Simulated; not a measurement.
Molecular dynamics of Sr3MgIrO6

input.yaml

```yaml
accuracy: low
crystal:
  lattice:
    - [4.878555, 2.816635, 3.737298]
    - [-4.878555, 2.816635, 3.737298]
    - [0.0, -5.63327, 3.737298]
  atoms:
    - { symbol: Sr, position: [0.841798, 0.39663195, 0.12096221] }
    - { symbol: Sr, position: [0.15404708, 0.74388935, 0.39544761] }
    - { symbol: Sr, position: [0.60309039, 0.83546578, 0.23582459] }
    - { symbol: Sr, position: [0.33024923, 0.63750095, 0.85860521] }
    - { symbol: Sr, position: [0.90644384, 0.27658803, 0.62857205] }
    - { symbol: Sr, position: [0.43097386, 0.10245475, 0.75830708] }
    - { symbol: Mg, position: [0.82579797, 0.77366211, 0.74096531] }
    - { symbol: Mg, position: [0.3223358, 0.26517167, 0.28945509] }
    - { symbol: Ir, position: [0.55570834, 0.49002074, 0.5199678] }
    - { symbol: Ir, position: [0.03983833, -0.01469599, 0.02442699] }
    - { symbol: O, position: [0.35210017, 0.94874465, 0.04187081] }
    - { symbol: O, position: [0.14086969, 0.24490533, 0.97125356] }
    - { symbol: O, position: [1.01560735, 0.1039794, 0.28687584] }
    - { symbol: O, position: [0.58900082, 0.19508766, 0.39990153] }
    - { symbol: O, position: [0.41375368, 0.5254258, 0.2213849] }
    - { symbol: O, position: [0.28154766, 0.38394573, 0.57871949] }
    - { symbol: O, position: [0.79355794, 0.10301141, 0.92660068] }
    - { symbol: O, position: [0.87123812, 0.72971543, 0.04407642] }
    - { symbol: O, position: [0.09057688, 0.91627981, 0.68972112] }
    - { symbol: O, position: [0.52451141, 0.78634199, 0.61334461] }
    - { symbol: O, position: [0.84315217, 0.64612742, 0.45370783] }
    - { symbol: O, position: [0.67933657, 0.496412, 0.78020901] }
basis:
  ecutwfc: 420.0
kpoints:
  mp_grid: { grid: [1, 1, 1] }
hamiltonian:
  xc: pbesol
scf:
  occupations: { method: fermi_dirac, width: 0.05 }
  lower_state_search: "off"
  max_iter: 73
md:
  timestep: 1
  n_steps: 200
  ensemble: nvt_langevin
  temperature: 1560.0
  initial_velocities: maxwell_boltzmann
  seed: 189466
  friction: 0.5
```

Command:

```bash
$ dft run input.yaml --threads 1 --pin off --max-ram 3072MiB --backend cpu --events-out ev --progress --plain --runs-dir out
```

It goes on from the last frame of an earlier run, with new velocities.

Output, in part (step lines):

```
md step     0: t =     0.00 fs  T =  1489.1 K  F+E_penalty+E_count = -55120.51333588 eV  E_kin = 4.234558 eV  (23 SCF iters)
md step     1: t =     1.00 fs  T =  1543.2 K  F+E_penalty+E_count = -55120.55691487 eV  E_kin = 4.388565 eV  (18 SCF iters)
md step     2: t =     2.00 fs  T =  1201.2 K  F+E_penalty+E_count = -55120.57931066 eV  E_kin = 3.415810 eV  (17 SCF iters)
md step     3: t =     3.00 fs  T =  1916.7 K  F+E_penalty+E_count = -55120.56381020 eV  E_kin = 5.450521 eV  (17 SCF iters)
md step     4: t =     4.00 fs  T =  1775.5 K  F+E_penalty+E_count = -55120.48911559 eV  E_kin = 5.049144 eV  (18 SCF iters)
md step     5: t =     5.00 fs  T =  1282.8 K  F+E_penalty+E_count = -55120.37979637 eV  E_kin = 3.647893 eV  (17 SCF iters)
md step     6: t =     6.00 fs  T =  1915.2 K  F+E_penalty+E_count = -55120.32122886 eV  E_kin = 5.446223 eV  (17 SCF iters)
md step     7: t =     7.00 fs  T =  1524.7 K  F+E_penalty+E_count = -55120.30031197 eV  E_kin = 4.335850 eV  (14 SCF iters)
[... lines left out ...]
md step   200: t =   200.00 fs  T =  1736.3 K  F+E_penalty+E_count = -55121.30148173 eV  E_kin = 4.937651 eV  (17 SCF iters)
```

The steps, from the saved trajectory:

```csv
time (fs),T (K),potential energy less start (eV)
0.0,1489,0.000
6.0,1915,0.192
12.0,1966,0.364
18.0,1149,0.437
24.0,1920,0.486
30.0,1393,0.752
36.0,1641,0.628
42.0,1641,0.482
48.0,1530,0.762
54.0,1616,0.823
60.0,1179,0.703
66.0,1454,0.405
72.0,1816,0.266
78.0,2031,0.054
84.0,1451,0.073
90.0,1046,0.151
96.0,1305,-0.132
102.0,1731,-0.280
108.0,1672,-0.275
114.0,1826,-0.419
120.0,1612,-0.171
126.0,1706,-0.486
132.0,1302,-0.667
138.0,1707,-0.908
144.0,1657,-1.164
150.0,1978,-1.337
156.0,1430,-1.305
162.0,1629,-1.145
168.0,1858,-1.245
174.0,1429,-1.432
180.0,1518,-1.136
186.0,1373,-1.133
192.0,1649,-1.395
198.0,1828,-0.896
```

All steps were run. A run of 0.2 ps of so small a system gives no equilibrium averages. The friction is so strong that the motion is overdamped, so the time scale means little. Limits of this set-up: coarse k mesh, low accuracy level.

Mean squared displacements from the first frame to the last, about the centre of mass: Sr 0.02 Å², Mg 0.03 Å², Ir 0.01 Å², O 0.11 Å².

Last frame:

```xyz
22
Lattice="4.8786 2.8166 3.7373 -4.8786 2.8166 3.7373 0.0000 -5.6333 3.7373" Properties=species:S:1:pos:R:3
Sr 2.168 2.871 4.934
Sr -2.733 0.297 4.555
Sr -1.097 2.790 6.268
Sr -1.445 -2.101 6.775
Sr 3.244 -0.176 6.733
Sr 1.606 -2.878 4.751
Mg 0.072 0.368 8.688
Mg 0.389 -0.108 3.201
Ir 0.210 0.090 5.840
Ir 0.255 -0.065 0.200
O -2.813 3.265 4.934
O -0.603 -4.479 5.385
O 4.581 1.509 5.364
O 1.864 -0.277 4.475
O -0.140 1.594 4.308
O -0.668 -1.395 4.270
O 3.471 -2.696 6.365
O 0.955 4.363 6.442
O -3.996 -1.475 6.367
O -1.429 0.264 7.060
O 1.003 1.542 7.030
O 0.691 -1.174 7.259
```

Run time: 15 min on 1 thread of Arm Neoverse V1, with other jobs on the host, peak memory 0.45 GiB.
